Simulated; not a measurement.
**TaNH₃ (doublet): PBE, r2SCAN, PBE0, B3LYP, wB97M-V, B2PLYP over vertical spin and charge gaps, def2-SVP**

How well do these functionals follow the top wave-function level for TaNH₃ (doublet) over vertical spin and charge gaps?

Method: def2-SVP, all electrons in the functionals, frozen cores in the correlation of double hybrids and RPA; program: unnamed code, Gaussian basis.

The runs, in order: PBE, r2SCAN, PBE0, B3LYP, wB97M-V, B2PLYP, at charge 0, doublet; charge 0, quartet; charge 1, singlet; charge 1, triplet.

7 further runs of the same task are left out: 1 for a known fault of the program, 1 that didn't finish, 5 set aside as unsound or not needed.

## Step 1: What is computed

The geometry is a PBE0/def2-TZVP stationary point (not a proven minimum). No spin-orbit coupling is included. Elements past krypton take def2 core potentials.

5 atoms, charge 0, spin multiplicity 2.

Atoms are counted from 1 here; the program's logs count them from 0.

Bond lengths: Ta1–N2 2.279 Å, N2–H3 1.019 Å, N2–H4 1.019 Å, N2–H5 1.019 Å. Angles: Ta1–N2–H3 111.6°, Ta1–N2–H4 111.6°, Ta1–N2–H5 111.6°, H3–N2–H4 107.3°, H3–N2–H5 107.3°, H4–N2–H5 107.3°.

Coordinates:

```
atom    x (Å)    y (Å)    z (Å)
 Ta1  -0.2018   0.0017   0.0005
  N2   2.0776  -0.0175  -0.0051
  H3   2.4444  -0.9681  -0.0010
  H4   2.4584   0.4573   0.8119
  H5   2.4543   0.4486  -0.8290
```

No dispersion term is added; wB97M-V holds VV10 nonlocal correlation. B3LYP takes the VWN-RPA correlation.

The geometry shown and the zero of energy belong to the point charge 0, doublet. The yardstick, UCCSD(T), and other wave-function levels (R restricted, U unrestricted, valence and pair active spaces) come from earlier runs.

## Step 2: PBE, charge 0, doublet

in.yaml

```yaml
crystal:
  periodic: [false, false, false]
  atoms:
    - {symbol: Ta, position_ang: [-0.201803, 0.001703, 0.000498]}
    - {symbol: N, position_ang: [2.077599, -0.017534, -0.005129]}
    - {symbol: H, position_ang: [2.444366, -0.968068, -0.001012]}
    - {symbol: H, position_ang: [2.458402, 0.457338, 0.811899]}
    - {symbol: H, position_ang: [2.454278, 0.448639, -0.829049]}
basis:
  gaussian: {orbitals: def2-SVP}
magnetization: {spin_polarized: true, initial_magnetization: 1}
hamiltonian: {xc: {name: PBE}}
output: {orbitals: {seedname: orbitals}}
```

Command:

```bash
$ dft run in.yaml --threads 1 --pin off --events-out ev --progress --plain --max-ram 4096MiB --backend cpu
```

What it wrote, cut to the lines that bear on the results:

```text
Functional definition: PBE
  name "PBE"
  cite "Perdew, Burke & Ernzerhof, Phys. Rev. Lett. 77, 3865 (1996) doi:10.1103/PhysRevLett.77.3865"
  parent pbe
[...]
650 factors; their error is unknown
[...]
mean field -3083.31280785 eV, -113.3096557439 hartree, gradient 7.5e-6 eV, S^2 2.020286; 14 other end points of the search recorded, 0 dependent functions left out
reference -3083.31284490 eV, -113.3096571055 hartree; 12, 11 occupied and 49, 50 virtual orbitals, 650 factors
Total energy: -3083.31284490 eV, -113.3096571055 hartree
```

Run time: 69 s. Hardware: 1 thread of AMD EPYC 7R13, shared host.

From the report: ⟨S²⟩ of the determinant 2.020 (pure doublet: 0.75). The determinant is far from a pure spin state, so its energy mixes those of several spin states (harmless only where they are near-degenerate, as at dissociation).

## Step 3: PBE, charge 0, quartet

in.yaml, as its differences from that of step 2:

```diff
@@ -10,3 +10,3 @@
   gaussian: {orbitals: def2-SVP}
-magnetization: {spin_polarized: true, initial_magnetization: 1}
+magnetization: {spin_polarized: true, initial_magnetization: 3}
 hamiltonian: {xc: {name: PBE}}
```

Same command.

What it wrote, cut to the lines that bear on the results:

```text
Functional definition: PBE
  name "PBE"
  cite "Perdew, Burke & Ernzerhof, Phys. Rev. Lett. 77, 3865 (1996) doi:10.1103/PhysRevLett.77.3865"
  parent pbe
[...]
650 factors; their error is unknown
[...]
mean field -3083.81688211 eV, -113.3281801315 hartree, gradient 2.9e-6 eV, S^2 3.762984; 9 other end points of the search recorded, 0 dependent functions left out
reference -3083.81691988 eV, -113.3281815196 hartree; 13, 10 occupied and 48, 51 virtual orbitals, 650 factors
Total energy: -3083.81691988 eV, -113.3281815196 hartree
```

It took 27 s on 1 thread of AMD EPYC 7R13, shared host.

From the report: ⟨S²⟩ of the determinant 3.763 (pure quartet: 3.75).

From charge 0, doublet: -0.504 eV.

## Step 4: PBE, charge 1, singlet

in.yaml, as its differences from that of step 3:

```diff
@@ -10,3 +10,4 @@
   gaussian: {orbitals: def2-SVP}
-magnetization: {spin_polarized: true, initial_magnetization: 3}
+total_charge: 1
+magnetization: {spin_polarized: true, initial_magnetization: 0}
 hamiltonian: {xc: {name: PBE}}
```

The command is unchanged.

What it wrote, cut to the lines that bear on the results:

```text
Functional definition: PBE
  name "PBE"
  cite "Perdew, Burke & Ernzerhof, Phys. Rev. Lett. 77, 3865 (1996) doi:10.1103/PhysRevLett.77.3865"
  parent pbe
[...]
650 factors; their error is unknown
[...]
mean field -3077.50357504 eV, -113.0961703757 hartree, gradient 8.5e-7 eV, S^2 1.803968; 19 other end points of the search recorded, 0 dependent functions left out
reference -3077.50361403 eV, -113.0961718089 hartree; 11, 11 occupied and 50, 50 virtual orbitals, 650 factors
Total energy: -3077.50361403 eV, -113.0961718089 hartree
```

It took 81 s on 1 thread of AMD EPYC 7R13, shared host.

From the report: ⟨S²⟩ of the determinant 1.804 (pure singlet: 0.00). The determinant is far from a pure spin state, so its energy mixes those of several spin states (harmless only where they are near-degenerate, as at dissociation).

From charge 0, doublet: +5.809 eV.

## Step 5: PBE, charge 1, triplet

in.yaml, as its differences from that of step 4:

```diff
@@ -11,3 +11,3 @@
 total_charge: 1
-magnetization: {spin_polarized: true, initial_magnetization: 0}
+magnetization: {spin_polarized: true, initial_magnetization: 2}
 hamiltonian: {xc: {name: PBE}}
```

The command is unchanged.

What it wrote, cut to the lines that bear on the results:

```text
Functional definition: PBE
  name "PBE"
  cite "Perdew, Burke & Ernzerhof, Phys. Rev. Lett. 77, 3865 (1996) doi:10.1103/PhysRevLett.77.3865"
  parent pbe
[...]
650 factors; their error is unknown
[...]
mean field -3077.69997734 eV, -113.1033880275 hartree, gradient 4.8e-6 eV, S^2 2.689383; 6 other end points of the search recorded, 0 dependent functions left out
reference -3077.70001646 eV, -113.1033894649 hartree; 12, 10 occupied and 49, 51 virtual orbitals, 650 factors
Total energy: -3077.70001646 eV, -113.1033894649 hartree
```

Wall time 40 s (1 thread of AMD EPYC 7R13, shared host).

From the report: ⟨S²⟩ of the determinant 2.689 (pure triplet: 2.00). The determinant is far from a pure spin state, so its energy mixes those of several spin states (harmless only where they are near-degenerate, as at dissociation).

From charge 0, doublet: +5.613 eV.

## Step 6: r2SCAN, charge 0, doublet

in.yaml, as its differences from that of step 5:

```diff
@@ -10,5 +10,4 @@
   gaussian: {orbitals: def2-SVP}
-total_charge: 1
-magnetization: {spin_polarized: true, initial_magnetization: 2}
-hamiltonian: {xc: {name: PBE}}
-output: {orbitals: {seedname: orbitals}}
+magnetization: {spin_polarized: true, initial_magnetization: 1}
+hamiltonian: {xc: {name: r2SCAN}}
+output: {forces: true}
```

Same command.

What it wrote:

```text
Functional definition: r2SCAN
  name "r2SCAN"
  cite "Furness, Kaplan, Ning, Perdew & Sun, J. Phys. Chem. Lett. 11, 8208 (2020) doi:10.1021/acs.jpclett.0c02405"
  cite "Furness, Kaplan, Ning, Perdew & Sun, J. Phys. Chem. Lett. 11, 9248 (2020) doi:10.1021/acs.jpclett.0c03077"
  parent r2scan
  parameter k0 = 0.174
  parameter k1 = 0.065
  parameter a1 = 4.9479
  exchange = r2scan_x(k0 = k0, k1 = k1, a1 = a1)
  correlation = r2scan_c
650 factors; their error is unknown
mean field evaluation 1: about -3077.6863 eV, gradient 3.5e1 eV
mean field evaluation 2: about -3069.9446 eV, gradient 5.3e1 eV
mean field evaluation 4: about -3084.1017 eV, gradient 3.8e0 eV
mean field evaluation 8: about -3084.2944 eV, gradient 1.8e-1 eV
mean field evaluation 16: about -3084.2589 eV, gradient 7.1e-2 eV
mean field evaluation 32: about -3084.2621 eV, gradient 7.3e-3 eV
mean field evaluation 64: about -3084.3739 eV, gradient 1.9e-2 eV
mean field evaluation 96: about -3084.1646 eV, gradient 2.3e-2 eV
mean field evaluation 128: about -3084.3222 eV, gradient 5.3e-1 eV
mean field evaluation 160: about -3084.1312 eV, gradient 6.5e-6 eV
mean field evaluation 192: about -3084.2909 eV, gradient 1.2e-2 eV
mean field evaluation 224: about -3084.1392 eV, gradient 3.5e-4 eV
mean field evaluation 256: about -3084.3743 eV, gradient 1.6e-8 eV
mean field evaluation 288: about -3084.3736 eV, gradient 1.2e-2 eV
mean field evaluation 320: about -3084.3728 eV, gradient 3.1e-2 eV
mean field evaluation 352: about -3083.8972 eV, gradient 3.5e0 eV
mean field evaluation 384: about -3084.2116 eV, gradient 2.4e0 eV
mean field evaluation 416: about -3084.3712 eV, gradient 8.3e-2 eV
mean field evaluation 448: about -3084.3590 eV, gradient 2.1e-1 eV
mean field -3084.37431421 eV, -113.3486653830 hartree, gradient 4.7e-9 eV, S^2 2.185094; 20 other end points of the search recorded, 0 dependent functions left out
the calculation of the forces begins
reference -3084.37433416 eV, -113.3486661162 hartree; 12, 11 occupied and 49, 50 virtual orbitals, 650 factors
Total energy: -3084.37433416 eV, -113.3486661162 hartree
Atom 0 at    -0.201803     0.001703     0.000498 Å, force    -0.155115     0.001793     0.000380 eV/Å
Atom 1 at     2.077599    -0.017534    -0.005129 Å, force    -0.370668     0.039208     0.000724 eV/Å
Atom 2 at     2.444366    -0.968068    -0.001012 Å, force     0.183373    -0.287343     0.001062 eV/Å
Atom 3 at     2.458402     0.457338     0.811899 Å, force     0.171784     0.124391     0.229075 eV/Å
Atom 4 at     2.454278     0.448639    -0.829049 Å, force     0.170627     0.121951    -0.231242 eV/Å
Dipole moment:     1.011965    -0.013601    -0.002471 e Å
```

Run time: 3.1 min. Hardware: 1 thread of AMD EPYC 7R13, shared host.

From the report: ⟨S²⟩ of the determinant 2.185 (pure doublet: 0.75). The determinant is far from a pure spin state, so its energy mixes those of several spin states (harmless only where they are near-degenerate, as at dissociation).

## Step 7: r2SCAN, charge 0, quartet

in.yaml, as its differences from that of step 6:

```diff
@@ -10,4 +10,3 @@
   gaussian: {orbitals: def2-SVP}
-magnetization: {spin_polarized: true, initial_magnetization: 1}
+magnetization: {spin_polarized: true, initial_magnetization: 3}
 hamiltonian: {xc: {name: r2SCAN}}
-output: {forces: true}
```

Same command.

What it wrote, cut to the lines that bear on the results:

```text
Functional definition: r2SCAN
  name "r2SCAN"
  cite "Furness, Kaplan, Ning, Perdew & Sun, J. Phys. Chem. Lett. 11, 8208 (2020) doi:10.1021/acs.jpclett.0c02405"
  cite "Furness, Kaplan, Ning, Perdew & Sun, J. Phys. Chem. Lett. 11, 9248 (2020) doi:10.1021/acs.jpclett.0c03077"
  parent r2scan
[...]
650 factors; their error is unknown
[...]
mean field -3084.85214897 eV, -113.3662254868 hartree, gradient 1.9e-6 eV, S^2 3.861875; 14 other end points of the search recorded, 0 dependent functions left out
reference -3084.85217080 eV, -113.3662262891 hartree; 13, 10 occupied and 48, 51 virtual orbitals, 650 factors
Total energy: -3084.85217080 eV, -113.3662262891 hartree
```

Run time: 87 s. Hardware: 1 thread of AMD EPYC 7R13, shared host.

From the report: ⟨S²⟩ of the determinant 3.862 (pure quartet: 3.75).

From charge 0, doublet: -0.478 eV.

## Step 8: r2SCAN, charge 1, singlet

in.yaml, as its differences from that of step 7:

```diff
@@ -10,3 +10,5 @@
   gaussian: {orbitals: def2-SVP}
-magnetization: {spin_polarized: true, initial_magnetization: 3}
+total_charge: 1
+magnetization: {spin_polarized: true, initial_magnetization: 0}
 hamiltonian: {xc: {name: r2SCAN}}
+output: {forces: true}
```

The command is unchanged.

What it wrote:

```text
Functional definition: r2SCAN
  name "r2SCAN"
  cite "Furness, Kaplan, Ning, Perdew & Sun, J. Phys. Chem. Lett. 11, 8208 (2020) doi:10.1021/acs.jpclett.0c02405"
  cite "Furness, Kaplan, Ning, Perdew & Sun, J. Phys. Chem. Lett. 11, 9248 (2020) doi:10.1021/acs.jpclett.0c03077"
  parent r2scan
  parameter k0 = 0.174
  parameter k1 = 0.065
  parameter a1 = 4.9479
  exchange = r2scan_x(k0 = k0, k1 = k1, a1 = a1)
  correlation = r2scan_c
650 factors; their error is unknown
mean field evaluation 1: about -3059.0984 eV, gradient 6.0e1 eV
mean field evaluation 2: about -3000.1618 eV, gradient 9.9e1 eV
mean field evaluation 4: about -3074.5446 eV, gradient 1.1e1 eV
mean field evaluation 8: about -3076.5935 eV, gradient 4.2e0 eV
mean field evaluation 16: about -3078.4459 eV, gradient 3.4e0 eV
mean field evaluation 32: about -3078.6438 eV, gradient 6.9e-2 eV
mean field evaluation 64: about -3078.6583 eV, gradient 7.9e-2 eV
mean field evaluation 96: about -3078.5624 eV, gradient 4.7e-6 eV
mean field evaluation 128: about -3078.6437 eV, gradient 9.3e-2 eV
mean field evaluation 160: about -3078.6345 eV, gradient 8.1e-1 eV
mean field evaluation 192: about -3078.6497 eV, gradient 6.8e-2 eV
mean field evaluation 224: about -3078.6434 eV, gradient 2.7e-2 eV
mean field evaluation 256: about -3078.6082 eV, gradient 8.7e-3 eV
mean field -3078.64397813 eV, -113.1380794164 hartree, gradient 2.6e-10 eV, S^2 1.796988; 17 other end points of the search recorded, 0 dependent functions left out
the calculation of the forces begins
reference -3078.64399947 eV, -113.1380802005 hartree; 11, 11 occupied and 50, 50 virtual orbitals, 650 factors
WARN: the results are in doubt because the forces break the atoms' symmetry
Total energy: -3078.64399947 eV, -113.1380802005 hartree
Atom 0 at    -0.201803     0.001703     0.000498 Å, force     0.526799    -0.017244     0.020691 eV/Å
Atom 1 at     2.077599    -0.017534    -0.005129 Å, force    -1.265694     0.052846    -0.069063 eV/Å
Atom 2 at     2.444366    -0.968068    -0.001012 Å, force     0.230588    -0.344408     0.015340 eV/Å
Atom 3 at     2.458402     0.457338     0.811899 Å, force     0.235865     0.158315     0.301809 eV/Å
Atom 4 at     2.454278     0.448639    -0.829049 Å, force     0.272443     0.150491    -0.268777 eV/Å
Dipole moment:     0.836429    -0.008042    -0.000225 e Å
In doubt: the forces break the atoms' symmetry
```

Wall time 2.4 min (1 thread of AMD EPYC 7R13, shared host).

From the report: ⟨S²⟩ of the determinant 1.797 (pure singlet: 0.00). The determinant is far from a pure spin state, so its energy mixes those of several spin states (harmless only where they are near-degenerate, as at dissociation). The program marks this result as in doubt; its last lines say why.

From charge 0, doublet: +5.730 eV.

## Step 9: r2SCAN, charge 1, triplet

in.yaml, as its differences from that of step 8:

```diff
@@ -11,4 +11,3 @@
 total_charge: 1
-magnetization: {spin_polarized: true, initial_magnetization: 0}
+magnetization: {spin_polarized: true, initial_magnetization: 2}
 hamiltonian: {xc: {name: r2SCAN}}
-output: {forces: true}
```

The command is unchanged.

What it wrote, cut to the lines that bear on the results:

```text
Functional definition: r2SCAN
  name "r2SCAN"
  cite "Furness, Kaplan, Ning, Perdew & Sun, J. Phys. Chem. Lett. 11, 8208 (2020) doi:10.1021/acs.jpclett.0c02405"
  cite "Furness, Kaplan, Ning, Perdew & Sun, J. Phys. Chem. Lett. 11, 9248 (2020) doi:10.1021/acs.jpclett.0c03077"
  parent r2scan
[...]
650 factors; their error is unknown
[...]
mean field -3078.90849291 eV, -113.1478001554 hartree, gradient 5.1e-6 eV, S^2 2.756970; 17 other end points of the search recorded, 0 dependent functions left out
reference -3078.90851405 eV, -113.1478009322 hartree; 12, 10 occupied and 49, 51 virtual orbitals, 650 factors
Total energy: -3078.90851405 eV, -113.1478009322 hartree
```

It took 1.8 min on 1 thread of AMD EPYC 7R13, shared host.

From the report: ⟨S²⟩ of the determinant 2.757 (pure triplet: 2.00). The determinant is far from a pure spin state, so its energy mixes those of several spin states (harmless only where they are near-degenerate, as at dissociation).

From charge 0, doublet: +5.466 eV.

## Step 10: PBE0, charge 0, doublet

in.yaml, as its differences from that of step 9:

```diff
@@ -10,4 +10,4 @@
   gaussian: {orbitals: def2-SVP}
-total_charge: 1
-magnetization: {spin_polarized: true, initial_magnetization: 2}
-hamiltonian: {xc: {name: r2SCAN}}
+magnetization: {spin_polarized: true, initial_magnetization: 1}
+hamiltonian: {xc: {name: PBE0}}
+output: {forces: true, orbitals: {seedname: orbitals}}
```

The command is unchanged.

What it wrote, cut to the lines that bear on the results:

```text
Functional definition: PBE0
  name "PBE0"
  cite "Adamo & Barone, J. Chem. Phys. 110, 6158 (1999) doi:10.1063/1.478522"
  cite "Perdew, Burke & Ernzerhof, Phys. Rev. Lett. 77, 3865 (1996) doi:10.1103/PhysRevLett.77.3865"
  parent pbe
[...]
619 factors; integrals over basis functions are off by at most 9.9e-4 eV
[...]
mean field -3082.38734432 eV, -113.2756455866 hartree, gradient 2.1e-6 eV, S^2 2.003369; 15 other end points of the search recorded, 0 dependent functions left out
[...]
WARN: the results are in doubt because the forces break the atoms' symmetry
[...]
Atom 1 at     2.077599    -0.017534    -0.005129 Å, force    -0.338958     0.013624    -0.018309 eV/Å
Atom 2 at     2.444366    -0.968068    -0.001012 Å, force     0.137833    -0.221061     0.001986 eV/Å
Atom 3 at     2.458402     0.457338     0.811899 Å, force     0.141058     0.108835     0.190093 eV/Å
Atom 4 at     2.454278     0.448639    -0.829049 Å, force     0.136525     0.098840    -0.175563 eV/Å
Dipole moment:     1.006774    -0.008088    -0.003238 e Å
In doubt: the forces break the atoms' symmetry
```

It took 73 s on 1 thread of AMD EPYC 7R13, shared host.

From the report: ⟨S²⟩ of the determinant 2.003 (pure doublet: 0.75). The determinant is far from a pure spin state, so its energy mixes those of several spin states (harmless only where they are near-degenerate, as at dissociation). Mind the lines of doubt at the end of the log.

## Step 11: PBE0, charge 0, quartet

in.yaml, as its differences from that of step 10:

```diff
@@ -10,4 +10,4 @@
   gaussian: {orbitals: def2-SVP}
-magnetization: {spin_polarized: true, initial_magnetization: 1}
+magnetization: {spin_polarized: true, initial_magnetization: 3}
 hamiltonian: {xc: {name: PBE0}}
-output: {forces: true, orbitals: {seedname: orbitals}}
+output: {orbitals: {seedname: orbitals}}
```

Launched as before.

What it wrote, cut to the lines that bear on the results:

```text
Functional definition: PBE0
  name "PBE0"
  cite "Adamo & Barone, J. Chem. Phys. 110, 6158 (1999) doi:10.1063/1.478522"
  cite "Perdew, Burke & Ernzerhof, Phys. Rev. Lett. 77, 3865 (1996) doi:10.1103/PhysRevLett.77.3865"
  parent pbe
[...]
676 factors; their error is unknown
[...]
mean field -3082.95588853 eV, -113.2965392009 hartree, gradient 4.3e-6 eV, S^2 3.763585; 10 other end points of the search recorded, 0 dependent functions left out
reference -3082.95591694 eV, -113.2965402450 hartree; 13, 10 occupied and 48, 51 virtual orbitals, 676 factors
Total energy: -3082.95591694 eV, -113.2965402450 hartree
```

Wall time 29 s (1 thread of AMD EPYC 7R13, shared host).

From the report: ⟨S²⟩ of the determinant 3.764 (pure quartet: 3.75).

From charge 0, doublet: -0.569 eV.

## Step 12: PBE0, charge 1, singlet

in.yaml, as its differences from that of step 11:

```diff
@@ -10,4 +10,5 @@
   gaussian: {orbitals: def2-SVP}
-magnetization: {spin_polarized: true, initial_magnetization: 3}
+total_charge: 1
+magnetization: {spin_polarized: true, initial_magnetization: 0}
 hamiltonian: {xc: {name: PBE0}}
-output: {orbitals: {seedname: orbitals}}
+output: {forces: true, orbitals: {seedname: orbitals}}
```

The command is unchanged.

What it wrote:

```text
Functional definition: PBE0
  name "PBE0"
  cite "Adamo & Barone, J. Chem. Phys. 110, 6158 (1999) doi:10.1063/1.478522"
  cite "Perdew, Burke & Ernzerhof, Phys. Rev. Lett. 77, 3865 (1996) doi:10.1103/PhysRevLett.77.3865"
  parent pbe
  parameter a = 0.25
  parameter kappa = 0.804
  parameter beta = 0.06672455060314922
  exchange = (1 - a)*pbe_x(kappa = kappa, mu = beta*pi^2/3) + a*exact_x
  correlation = pbe_c(beta = beta)
619 factors; integrals over basis functions are off by at most 9.9e-4 eV
mean field evaluation 1: about -3062.9486 eV, gradient 5.5e1 eV
mean field evaluation 2: about -3031.5215 eV, gradient 8.7e1 eV
mean field evaluation 4: about -3075.1517 eV, gradient 4.2e0 eV
mean field evaluation 8: about -3075.3594 eV, gradient 2.8e-1 eV
mean field evaluation 16: about -3075.3612 eV, gradient 3.4e-2 eV
mean field evaluation 32: about -3075.5292 eV, gradient 1.1e0 eV
mean field evaluation 64: about -3076.6969 eV, gradient 4.4e-2 eV
mean field evaluation 96: about -3076.6317 eV, gradient 2.7e-2 eV
mean field evaluation 128: about -3075.3646 eV, gradient 5.6e-3 eV
mean field evaluation 160: about -3076.6406 eV, gradient 4.4e-1 eV
mean field evaluation 192: about -3076.6327 eV, gradient 4.7e-4 eV
mean field -3076.69699952 eV, -113.0665292722 hartree, gradient 2.6e-10 eV, S^2 1.837919; 14 other end points of the search recorded, 0 dependent functions left out
the calculation of the forces begins
reference -3076.69702830 eV, -113.0665303298 hartree; 11, 11 occupied and 50, 50 virtual orbitals, 619 factors
WARN: the results are in doubt because the forces break the atoms' symmetry
Total energy: -3076.69702830 eV, -113.0665303298 hartree
Atom 0 at    -0.201803     0.001703     0.000498 Å, force     0.419986    -0.000673     0.000232 eV/Å
Atom 1 at     2.077599    -0.017534    -0.005129 Å, force    -1.152030     0.007492     0.001945 eV/Å
Atom 2 at     2.444366    -0.968068    -0.001012 Å, force     0.246823    -0.234436     0.000894 eV/Å
Atom 3 at     2.458402     0.457338     0.811899 Å, force     0.241238     0.114536     0.197459 eV/Å
Atom 4 at     2.454278     0.448639    -0.829049 Å, force     0.243983     0.113080    -0.200530 eV/Å
Dipole moment:     0.786243    -0.005007    -0.001237 e Å
In doubt: the forces break the atoms' symmetry
```

Wall time 58 s (1 thread of AMD EPYC 7R13, shared host).

From the report: ⟨S²⟩ of the determinant 1.838 (pure singlet: 0.00). The determinant is far from a pure spin state, so its energy mixes those of several spin states (harmless only where they are near-degenerate, as at dissociation). The program marks this result as in doubt; its last lines say why.

From charge 0, doublet: +5.690 eV.

(Part 1 of 3 ends here.)
